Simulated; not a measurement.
# ScAl3: one atom moved over a plane and further scans

The task, for ScAl3: map the energy of atom 1 (Sc) over a plane and see what random moves of the atoms cost.

Method: DFT PBE, scalar-relativistic, plane waves, PAW.

4 further runs of the same task are left out: 1 that didn't finish, 3 set aside as unsound or not needed.

### 1 The system as given

It takes space group Pm-3m (No. 221, cubic). The conventional cell has a = 4.105 Å, b = 4.105 Å, c = 4.105 Å, α = 90.00°, β = 90.00°, γ = 90.00°. Sc (site symmetry m-3m) is surrounded by 12 Al at 2.90 Å. Al (site symmetry 4/mmm) has 4 Sc at 2.90 Å and 8 Al at 2.90 Å as nearest neighbours.

Coordinates:

```cif
data_structure
_symmetry_space_group_name_H-M 'Pm-3m'
_symmetry_Int_Tables_number 221
_cell_length_a 4.1053
_cell_length_b 4.1053
_cell_length_c 4.1053
_cell_angle_alpha 90.000
_cell_angle_beta 90.000
_cell_angle_gamma 90.000
_cell_volume 69.19
loop_
_atom_site_label
_atom_site_type_symbol
_atom_site_symmetry_multiplicity
_atom_site_Wyckoff_symbol
_atom_site_fract_x
_atom_site_fract_y
_atom_site_fract_z
_atom_site_occupancy
Sc1 Sc 1 a 0.00000 0.00000 0.00000 1
Al1 Al 3 c 0.50000 0.00000 0.50000 1
```

It goes back to an entry of the Materials Project.

This cell was relaxed beforehand with the same method: volume 17.30 Å³/atom, gap on the mesh none (metal).

### 2 Zero of energy

The reference gives a free energy of -3750.1419 eV, pressure 0.04 GPa, largest force 0.000 eV/Å and gap on the mesh none (metal). It was computed beforehand with the settings of the runs below.

### 3 Setting up one atom moved over a plane

Atom 1 (Sc) is moved by p along (1.000, 0.000, 0.000) and q along (0.000, 1.000, 0.000) (Å), all else fixed; its images in the other cells move with it. Points alike by symmetry are run once.

### 4 Point p = -0.600, q = -0.600

The input, input.yaml:

```yaml
crystal:
  lattice:
    - [4.1053305959, 0.0, 0.0]
    - [0.0, 4.1053305959, 0.0]
    - [0.0, 0.0, 4.1053305959]
  atoms:
    - { symbol: Sc, position: [-0.1461514453, -0.1461514453, 0.0] }
    - { symbol: Al, position: [0.5, 0.0, 0.5] }
    - { symbol: Al, position: [0.0, 0.5, 0.5] }
    - { symbol: Al, position: [0.5, 0.5, 0.0] }
basis:
  ecutwfc: 420
kpoints:
  mp_grid: { grid: [12, 12, 12] }
hamiltonian:
  xc: pbe
scf:
  occupations: { method: gaussian, width: 0.15 }
output:
  forces: true
  stress: true
  eigenvalues: true
```

On the command line:

```sh
$ dft run input.yaml --threads 2 --pin off --max-ram 5120MiB --backend cpu --events-out ev --progress --plain --runs-dir out
```

Standard output (excerpt; [...] marks lines left out):

```text
Warning: RAYON_NUM_THREADS=2 ignored (pool sized by the plan → 2); use --threads N
[...]
Pseudopotentials: kind: paw
Pseudopotential: Sc, paw, valence charge 11, recommended cutoff 420 eV (normal), Sc.paw
Pseudopotential: Al, paw, valence charge 3, recommended cutoff 420 eV (normal), Al.paw
Functional definition: PBE
[...]
Crystal: 4 atoms, lattice volume = 69.190 Å³
Basis set: ecut = 420 eV, 1357 PW (Γ), exchange–correlation on 60×60×60 points (8 copies of the dense FFT grid, shifted against one another)
Bands: 14, of which v1, the nominal top of the filled ones, is band 10 counted from 1 (9 counted from 0)
Symmetry: 4 space group operations
Space group: Amm2 (ITA 38), of the structure as read, at distance tolerance 4.1e-5 Å
[...]
Free energy (F): -3746.050441 eV
[...]
E sigma→0 (E₀):  -3746.040708 eV
Entropy (-TS):   -0.019466 eV (-4.867 meV/atom)
Fermi energy:    8.860021 eV
[...]
--- Forces (eV/Å), atoms counted from 1 ---
  atom   1  Sc     8.11430904     8.11430904     0.00000000
  atom   2  Al    -2.01315371    -0.07137419     0.00000000
  atom   3  Al    -0.07137419    -2.01315371     0.00000000
  atom   4  Al    -6.02970902    -6.02970902     0.00000000
[...]
--- Stress (GPa, compression-positive) ---
       19.278752      15.348128       0.000000
       15.348128      19.278752       0.000000
        0.000000       0.000000      12.697633
  P = ⅓ Tr σ = 17.0850 GPa (170.850 kbar)
--- Band table (eV; the first three rows and the last of 301) ---
  k-point 0: bands = ["-39.7553", "-18.7914", "-18.4816", "-18.4460", "-0.7960", "6.0199", "6.0818", "7.1549", "7.7499", "7.7628", "9.6915", "9.9276", "10.3843", "10.3896"]
[...]
```

It took 4.2 s on 2 threads of AMD EPYC 9R45 (Zen 5), shared host; peak memory 0.64 GiB.

### 5 Changed: xc r2scan, ecutwfc left out

input.yaml, as its differences from that of step 4:

```diff
@@ -10,4 +10,2 @@
     - { symbol: Al, position: [0.5, 0.5, 0.0] }
-basis:
-  ecutwfc: 420
 kpoints:
@@ -15,3 +13,3 @@
 hamiltonian:
-  xc: pbe
+  xc: r2scan
 scf:
@@ -20,3 +18,3 @@
   forces: true
+  eigenvalues: true
   stress: true
-  eigenvalues: true
```

On the command line:

```sh
$ dft run input.yaml --threads 2 --pin off --max-ram 5120MiB --backend cpu --events-out ev --progress --plain --runs-dir out
```

Standard output (excerpt; [...] marks lines left out):

```text
Warning: RAYON_NUM_THREADS=2 ignored (pool sized by the plan → 2); use --threads N
[...]
[... 1 set-up line as earlier in the session ...]
Pseudopotential: Sc, paw, valence charge 11, recommended cutoff 500 eV (meta_gga), Sc.paw
Pseudopotential: Al, paw, valence charge 3, recommended cutoff 500 eV (meta_gga), Al.paw
Functional definition: r2SCAN
[...]
Crystal: 4 atoms, lattice volume = 69.190 Å³
[...]
  atom   4  Al    -6.13401715    -6.13401715     0.00000000
[...]
--- Stress (GPa, compression-positive) ---
       18.081643      15.472981       0.000000
       15.472981      18.081643       0.000000
        0.000000       0.000000      11.904189
  P = ⅓ Tr σ = 16.0225 GPa (160.225 kbar)
--- Band table (eV; the first three rows and the last of 301) ---
  k-point 0: bands = ["-41.8615", "-19.9554", "-19.6045", "-19.5625", "-1.3618", "5.8602", "5.9940", "6.9701", "7.7017", "7.7501", "9.7779", "10.0568", "10.5456", "10.5716"]
[...]
```

Run time: 8.9 s. Hardware: 2 threads of AMD EPYC 9R45 (Zen 5), shared host; peak memory 0.8 GiB.

| run | ending | energy change | pressure (GPa) | gap (eV) | force (eV/Å) | cycles | time |
| --- | --- | --- | --- | --- | --- | --- | --- |
| step 4 | converged | - | 17.1 | 0.00 | 11.48 | 6 | 4.2 s |
| variant | converged | not comparable | 16.0 | 0.00 | 11.88 | 7 | 8.9 s |

After a change of functional the difference of the totals has no physical meaning; the pressure goes from 17.1 to 16.0 GPa and the largest force goes from 11.48 to 11.88 eV/Å. The cutoff changed too. Cost: 7 SCF cycles against 6, 8.9 s against 4.2 s.

### 6 At p = -0.600, q = 0.000

input.yaml, as its differences from that of step 4:

```diff
@@ -6,3 +6,3 @@
   atoms:
-    - { symbol: Sc, position: [-0.1461514453, -0.1461514453, 0.0] }
+    - { symbol: Sc, position: [-0.1461514453, 0.0, 0.0] }
     - { symbol: Al, position: [0.5, 0.0, 0.5] }
@@ -22 +22,5 @@
   eigenvalues: true
+  write_density: true
+  write_potential: true
+  elf: true
+  volumetric_format: npy
```

On the command line:

```sh
$ dft run input.yaml --threads 2 --pin off --max-ram 5120MiB --backend cpu --events-out ev --progress --plain --runs-dir out
```

Standard output (excerpt; [...] marks lines left out):

```text
[...]
SCF converged after 6 iterations
Free energy (F): -3748.432115 eV
[...]
E sigma→0 (E₀):  -3748.423418 eV
Entropy (-TS):   -0.017395 eV (-4.349 meV/atom)
Fermi energy:    8.973052 eV
[...]
--- Forces (eV/Å), atoms counted from 1 ---
  atom   1  Sc     5.74023304    -0.00000000     0.00000000
  atom   2  Al    -2.61167601     0.00000000     0.00000000
  atom   3  Al    -0.51686552     0.00000000     0.00000000
  atom   4  Al    -2.61167601     0.00000000     0.00000000
[...]
--- Stress (GPa, compression-positive) ---
        8.101590       0.000000       0.000000
        0.000000       8.714817       0.000000
        0.000000       0.000000       8.714817
  P = ⅓ Tr σ = 8.5104 GPa (85.104 kbar)
--- Band table (eV; the first three rows and the last of 196) ---
  k-point 0: bands = ["-39.7820", "-18.5461", "-18.5461", "-18.5210", "-0.8300", "6.2266", "6.2994", "7.2228", "7.2228", "7.7877", "10.2299", "10.2577", "10.2577", "10.2910"]
[...]
```

Run time: 3.8 s. Hardware: 2 threads of AMD EPYC 9R45 (Zen 5), shared host; peak memory 0.58 GiB.

Density in a lattice plane of the grid's cell (edges 4.11 and 4.11 Å, at 0.000 of the third edge), which holds Sc and Al.

Values in e/Å³, 12 rows by 12 columns:
```
2.08 0.37 0.10 0.09 0.11 0.13 0.16 0.24 0.89 3.87 6.12 5.38
0.64 0.18 0.10 0.10 0.13 0.17 0.20 0.24 0.41 1.25 2.17 1.81
0.17 0.11 0.11 0.13 0.16 0.21 0.24 0.27 0.28 0.31 0.35 0.28
0.11 0.11 0.12 0.15 0.18 0.19 0.19 0.23 0.27 0.23 0.18 0.13
0.12 0.12 0.13 0.16 0.16 0.10 0.09 0.12 0.22 0.24 0.18 0.14
0.12 0.12 0.14 0.17 0.14 0.08 0.07 0.09 0.20 0.24 0.19 0.14
0.12 0.12 0.13 0.16 0.16 0.10 0.09 0.12 0.22 0.24 0.18 0.14
0.11 0.11 0.12 0.15 0.18 0.19 0.19 0.23 0.27 0.23 0.18 0.13
0.17 0.11 0.11 0.13 0.16 0.21 0.24 0.27 0.28 0.31 0.35 0.28
0.64 0.18 0.10 0.10 0.13 0.17 0.20 0.24 0.41 1.25 2.17 1.81
2.08 0.37 0.10 0.09 0.11 0.13 0.16 0.24 0.89 3.87 6.12 5.38
3.16 0.52 0.11 0.08 0.10 0.12 0.14 0.25 1.31 5.47 7.43 6.93
```
Columns run along the first of these edges and rows up along the second, over one cell in 12 and 12 even steps from the bottom left corner. Atoms in the plane (fractional): Sc at (0.85, 0.00), Al at (0.50, 0.50).

ELF in the same plane.

Values, 12 rows by 12 columns:
```
0.73 0.22 0.06 0.19 0.37 0.40 0.26 0.11 0.40 0.70 0.50 0.61
0.41 0.10 0.11 0.31 0.50 0.58 0.51 0.28 0.18 0.48 0.63 0.63
0.08 0.10 0.24 0.44 0.59 0.67 0.68 0.55 0.30 0.15 0.15 0.13
0.15 0.25 0.38 0.50 0.53 0.40 0.35 0.44 0.55 0.40 0.21 0.14
0.34 0.37 0.46 0.51 0.28 0.05 0.08 0.08 0.45 0.65 0.54 0.39
0.39 0.41 0.48 0.51 0.19 0.09 0.33 0.09 0.38 0.71 0.63 0.48
0.34 0.37 0.46 0.51 0.28 0.05 0.08 0.08 0.45 0.65 0.54 0.39
0.15 0.25 0.38 0.50 0.53 0.40 0.35 0.44 0.55 0.40 0.21 0.14
0.08 0.10 0.24 0.44 0.59 0.67 0.68 0.55 0.30 0.15 0.15 0.13
0.41 0.10 0.11 0.31 0.50 0.58 0.51 0.28 0.18 0.48 0.63 0.63
0.73 0.22 0.06 0.19 0.37 0.40 0.26 0.11 0.40 0.70 0.50 0.61
0.73 0.30 0.04 0.14 0.30 0.32 0.16 0.09 0.53 0.59 0.07 0.27
```
Columns run along the first of these edges and rows up along the second, over one cell in 12 and 12 even steps from the bottom left corner. Atoms in the plane (fractional): Sc at (0.85, 0.00), Al at (0.50, 0.50).

Both are smooth fields of the valence electrons: close to the nuclei they are not physical.

The highest ELF values outside the cores: 0.77 on the Al–Al line, 1.2 Å from Al; 0.73 beside Al, off the lines to its neighbours, 1.1 Å from Al.

### 7 Changing settings: symmetry.detect false, mp_grid.shift [0.5, 0.5, 0.5], chi_scale 0.1

The input, input.yaml:

```yaml
crystal:
  lattice:
    - [4.1053305959, 0.0, 0.0]
    - [0.0, 4.1053305959, 0.0]
    - [0.0, 0.0, 4.1053305959]
  atoms:
    - { symbol: Sc, position: [-0.1461514453, 0.0, 0.0] }
    - { symbol: Al, position: [0.5, 0.0, 0.5] }
    - { symbol: Al, position: [0.0, 0.5, 0.5] }
    - { symbol: Al, position: [0.5, 0.5, 0.0] }
  symmetry: { detect: false }
basis:
  ecutwfc: 420
kpoints:
  mp_grid: { grid: [12, 12, 12], shift: [0.5, 0.5, 0.5] }
hamiltonian:
  xc: pbe
scf:
  occupations: { method: gaussian, width: 0.15 }
  initial_density: { chi_scale: 0.1 }
output:
  forces: true
  eigenvalues: true
  stress: true
```

On the command line:

```sh
$ dft run input.yaml --threads 2 --pin off --max-ram 5120MiB --backend cpu --events-out ev --progress --plain --runs-dir out
```

Standard output:

```text
Warning: RAYON_NUM_THREADS=2 ignored (pool sized by the plan → 2); use --threads N
Engine: dft, x86_64-unknown-linux-gnu
[... 4 set-up lines as earlier in the session ...]
  parameter kappa = 0.804
  parameter beta = 0.06672455060314922
  exchange = pbe_x(kappa = kappa, mu = beta*pi^2/3)
  correlation = pbe_c(beta = beta)
Crystal: 4 atoms, lattice volume = 69.190 Å³
Basis set: ecut = 420 eV, 1357 PW (Γ), exchange–correlation on 60×60×60 points (8 copies of the dense FFT grid, shifted against one another)
Bands: 14, of which v1, the nominal top of the filled ones, is band 10 counted from 1 (9 counted from 0)
Symmetry: 1 space group operations
k-points: 864 of 1728 (time reversal used)
Non-local potential: Sc, projectors of the file, l = 0: 3, l = 1: 2, l = 2: 3, l = 3: 1
Non-local potential: Al, projectors of the file, l = 0: 2, l = 1: 2, l = 2: 1
PAW form: soft (Blöchl's): semilocal exchange-correlation on the pseudo side does not see the compensation charge
PAW one-centre angular grid: Sc, 590 points (default); XC on 64 Gauss nodes
PAW one-centre angular grid: Al, 110 points (default); XC on 64 Gauss nodes
Initial density: superposition of atomic densities (chi_scale 0.1, normalization cell, long waves kept (reshape's long-wave potential 0.00 eV rms))
Initial wavefunctions: pseudopotential atomic-orbital guess
Functional: x = pbe(κ = 0.804, μ = 0.2195149727645171), c = pbe(β = 0.06672455060314922)
SCF iter   1: F=—  HF=-3749.107943 eV  |F-HF|=—  |Δ(HF+E_count)|=         —  Δρ=3.98e-2  dr2=2.83e0  ethr=3.10e-3  ⟨swp⟩=5.4  Hψ=69976  notcnv=0
preconditioner: auto → Kerker (q_TF=auto, 2.218 Å⁻¹)  [metal: Δε(μ)=0.014 eV  Ē_g=5.127 eV  σ=0.150 eV  W_gap=0.05  n_scr=18 (ndim 8)  ℏωp=15.5 eV  f_vac=0.000  D(μ)=1.96/eV (n_scr^D=18)]
SCF iter   2: F=—  HF=-3748.618433 eV  |F-HF|=—  |Δ(HF+E_count)|=   4.90e-1  Δρ=2.00e-2  dr2=5.22e-1  ethr=3.10e-3  ⟨swp⟩=3.0  Hψ=26768  notcnv=0  defer=8
SCF iter   3: F=—  HF=-3748.458637 eV  |F-HF|=—  |Δ(HF+E_count)|=   1.60e-1  Δρ=8.30e-3  dr2=9.17e-2  ethr=2.61e-3  ⟨swp⟩=3.0  Hψ=22442  notcnv=0  defer=8
SCF iter   4: F=—  HF=-3748.430582 eV  |F-HF|=—  |Δ(HF+E_count)|=   2.81e-2  Δρ=1.64e-3  dr2=1.96e-3  ethr=4.59e-4  ⟨swp⟩=2.3  Hψ=16136  notcnv=0  defer=8
SCF iter   5: F=—  HF=-3748.429921 eV  |F-HF|=—  |Δ(HF+E_count)|=   6.61e-4  Δρ=2.47e-4  dr2=8.20e-5  ethr=9.81e-6  ⟨swp⟩=2.4  Hψ=17412  notcnv=0  defer=4
SCF iter   6: F=—  HF=-3748.429977 eV  |F-HF|=—  |Δ(HF+E_count)|=   5.65e-5  Δρ=4.28e-5  dr2=2.24e-6  ethr=4.10e-7  ⟨swp⟩=2.2  Hψ=15825  notcnv=0  defer=4
SCF iter   7: F=-3748.429977 eV  HF=-3748.429977 eV  |F-HF|=1.40e-8  |Δ(HF+E_count)|=   3.74e-7  Δρ=7.19e-6  dr2=4.42e-8  ethr=5.00e-10  ⟨swp⟩=4.0  Hψ=54580  notcnv=0
SCF 1 converged in 7 iterations: F = -3748.429977 eV  dr2 = 4.42e-8
SCF converged after 7 iterations
Free energy (F): -3748.429977 eV
Harris-Foulkes:  -3748.429977 eV  (|F-HF|=1.40e-8)
Internal energy: -3748.411303 eV  (E = F + TS)
E sigma→0 (E₀):  -3748.420640 eV
Entropy (-TS):   -0.018674 eV (-4.668 meV/atom)
Fermi energy:    8.978408 eV
--- Per-component energies (eV) ---
  E_band       = -127.337823
  E_kinetic    = 335.738726
  E_local      = -1043.208833  (includes V_loc(G=0)·N_el)
  E_nonlocal   = 117.501022
  E_hartree    = 405.488431
  E_xc         = -225.540893
  E_vxc        = -218.704371  (∫ρ·V_xc dr)
  E_paw        = -2359.443155  (= ΣΔE_a)
  E_vpaw       = -129.637919  (= ΣTr[D̂ρ^β])
  E_aug_tail   = 0.000004  (compensation charges beyond the density's cutoff)
  E_ewald      = -978.946603
  E_smearing   = -0.018674  (= −TS)
  E_closure    = -0.000000  (closes the sum)
  Σ components = -3748.429977   (vs F -3748.429977, Δ=0.00e0)
--- Forces (eV/Å), atoms counted from 1 ---
  atom   1  Sc     5.73645974    -0.00000005     0.00000012
  atom   2  Al    -2.60453288    -0.00000001    -0.00000004
  atom   3  Al    -0.52742675     0.00000002    -0.00000003
  atom   4  Al    -2.60453289     0.00000002     0.00000003
  max |Σ_I F_I| component: 3.28e-5 eV/Å
--- Stress (GPa, compression-positive) ---
        8.183592       0.000000      -0.000000
        0.000000       8.668525       0.000000
       -0.000000       0.000000       8.668525
  P = ⅓ Tr σ = 8.5069 GPa (85.069 kbar)
--- Band table (eV; the first three rows and the last of 864) ---
  k-point 0: bands = ["-39.7775", "-18.5424", "-18.5423", "-18.5173", "-0.7828", "6.0432", "6.1549", "7.0812", "7.4445", "7.9424", "10.0705", "10.2200", "10.3696", "10.5642"]
  k-point 1: bands = ["-39.7773", "-18.5468", "-18.5420", "-18.5169", "-0.6564", "5.3939", "6.2339", "6.9950", "7.6923", "8.1457", "9.8462", "10.1693", "10.6021", "11.0150"]
  k-point 2: bands = ["-39.7770", "-18.5544", "-18.5414", "-18.5162", "-0.4066", "4.5001", "6.4161", "7.0637", "7.7670", "8.4564", "9.6203", "10.1692", "10.8809", "11.4610"]
  k-point 863: bands = ["-39.7764", "-18.5451", "-18.5400", "-18.5400", "0.8851", "2.0336", "6.9563", "7.3039", "7.3964", "9.7132", "9.9131", "10.2996", "10.4402", "10.7227"]
```

Wall time 14 s (2 threads of AMD EPYC 9R45 (Zen 5), shared host); peak memory 1.2 GiB.

| run | ending | energy change | pressure (GPa) | gap (eV) | force (eV/Å) | cycles | time |
| --- | --- | --- | --- | --- | --- | --- | --- |
| step 6 | converged | 0 | 8.5 | 0.00 | 5.74 | 6 | 3.8 s |
| variant | converged | +0.5 meV/atom | 8.5 | 0.00 | 5.74 | 7 | 14 s |

Changing the use of symmetry, k-point mesh and start moves the energy by +0.5 meV/atom. The energy is not variational in the mesh, so the sign tells nothing.

### 8 p = -0.600, q = -0.300

input.yaml, as its differences from that of step 6:

```diff
@@ -6,3 +6,3 @@
   atoms:
-    - { symbol: Sc, position: [-0.1461514453, 0.0, 0.0] }
+    - { symbol: Sc, position: [-0.1461514453, -0.0730757226, 0.0] }
     - { symbol: Al, position: [0.5, 0.0, 0.5] }
@@ -22,5 +22 @@
   eigenvalues: true
-  write_density: true
-  write_potential: true
-  elf: true
-  volumetric_format: npy
```

On the command line:

```sh
$ dft run input.yaml --threads 2 --pin off --max-ram 5120MiB --backend cpu --events-out ev --progress --plain --runs-dir out
```

Standard output (excerpt; [...] marks lines left out):

```text
Warning: RAYON_NUM_THREADS=2 ignored (pool sized by the plan → 2); use --threads N
[...]
[... 4 set-up lines as earlier in the session ...]
[...]
Crystal: 4 atoms, lattice volume = 69.190 Å³
[...]
  atom   4  Al    -3.44652805    -2.92800052     0.00000000
[...]
--- Stress (GPa, compression-positive) ---
       10.799256       7.167369       0.000000
        7.167366      12.040319       0.000000
        0.000000       0.000000       9.639655
  P = ⅓ Tr σ = 10.8264 GPa (108.264 kbar)
--- Band table (eV; the first three rows and the last of 518) ---
  k-point 0: bands = ["-39.7603", "-18.6096", "-18.5158", "-18.4742", "-0.8209", "6.1712", "6.2303", "7.2031", "7.3706", "7.7723", "9.9687", "10.1068", "10.3825", "10.4277"]
[...]
```

Wall time 7.3 s (2 threads of AMD EPYC 9R45 (Zen 5), shared host); peak memory 0.87 GiB.

### 9 Changing settings: ecutwfc 800 eV, dr2_threshold 1.0e-11

input.yaml, as its differences from that of step 8:

```diff
@@ -11,3 +11,3 @@
 basis:
-  ecutwfc: 420
+  ecutwfc: "800 eV"
 kpoints:
@@ -18,5 +18,6 @@
   occupations: { method: gaussian, width: 0.15 }
+  convergence: { dr2_threshold: 1.0e-11 }
 output:
   forces: true
+  eigenvalues: true
   stress: true
-  eigenvalues: true
```

On the command line:

```sh
$ dft run input.yaml --threads 2 --pin off --max-ram 5120MiB --backend cpu --events-out ev --progress --plain --runs-dir out
```

Standard output (excerpt; [...] marks lines left out):

```text
Warning: RAYON_NUM_THREADS=2 ignored (pool sized by the plan → 2); use --threads N
[...]
[... 4 set-up lines as earlier in the session ...]
[...]
Crystal: 4 atoms, lattice volume = 69.190 Å³
[...]
  atom   4  Al    -3.44631937    -2.92779422     0.00000000
[...]
--- Stress (GPa, compression-positive) ---
       10.792484       7.167291       0.000000
        7.167291      12.032430       0.000000
        0.000000       0.000000       9.632361
  P = ⅓ Tr σ = 10.8191 GPa (108.191 kbar)
--- Band table (eV; the first three rows and the last of 518) ---
  k-point 0: bands = ["-39.7609", "-18.6097", "-18.5161", "-18.4744", "-0.8210", "6.1711", "6.2302", "7.2028", "7.3703", "7.7722", "9.9685", "10.1066", "10.3823", "10.4276"]
[...]
```

Wall time 21 s (2 threads of AMD EPYC 9R45 (Zen 5), shared host); peak memory 1.5 GiB.

| run | ending | energy change | pressure (GPa) | gap (eV) | force (eV/Å) | cycles | time |
| --- | --- | --- | --- | --- | --- | --- | --- |
| step 8 | converged | 0 | 10.8 | 0.00 | 7.42 | 6 | 7.3 s |
| variant | converged | -0.6 meV/atom | 10.8 | 0.00 | 7.42 | 9 | 21 s |

Changing the cutoff and convergence setting moves the energy by -0.6 meV/atom. More plane waves (800 against 420 eV) lower the energy, so the reference carries about that much basis error. Cost: 9 SCF cycles against 6, 21 s against 7.3 s.

### 10 Point p = -0.300, q = 0.000

input.yaml, as its differences from that of step 8:

```diff
@@ -6,3 +6,3 @@
   atoms:
-    - { symbol: Sc, position: [-0.1461514453, -0.0730757226, 0.0] }
+    - { symbol: Sc, position: [-0.0730757226, 0.0, 0.0] }
     - { symbol: Al, position: [0.5, 0.0, 0.5] }
```

On the command line:

```sh
$ dft run input.yaml --threads 2 --pin off --max-ram 5120MiB --backend cpu --events-out ev --progress --plain --runs-dir out
```

Standard output (excerpt; [...] marks lines left out):

```text
Warning: RAYON_NUM_THREADS=2 ignored (pool sized by the plan → 2); use --threads N
[...]
[... 4 set-up lines as earlier in the session ...]
[...]
Crystal: 4 atoms, lattice volume = 69.190 Å³
[...]
  atom   4  Al    -1.27927298     0.00000000     0.00000000
[...]
--- Stress (GPa, compression-positive) ---
        2.479340       0.000000       0.000000
        0.000000       2.148428       0.000000
        0.000000       0.000000       2.148428
  P = ⅓ Tr σ = 2.2587 GPa (22.587 kbar)
--- Band table (eV; the first three rows and the last of 196) ---
  k-point 0: bands = ["-39.8712", "-18.5840", "-18.5840", "-18.5823", "-0.8424", "6.4296", "6.4302", "7.2762", "7.2762", "7.4458", "10.3510", "10.3575", "10.3575", "10.3700"]
[...]
```

Run time: 2.8 s. Hardware: 2 threads of AMD EPYC 9R45 (Zen 5), shared host; peak memory 0.56 GiB.

(Part 1 of 2 ends here.)
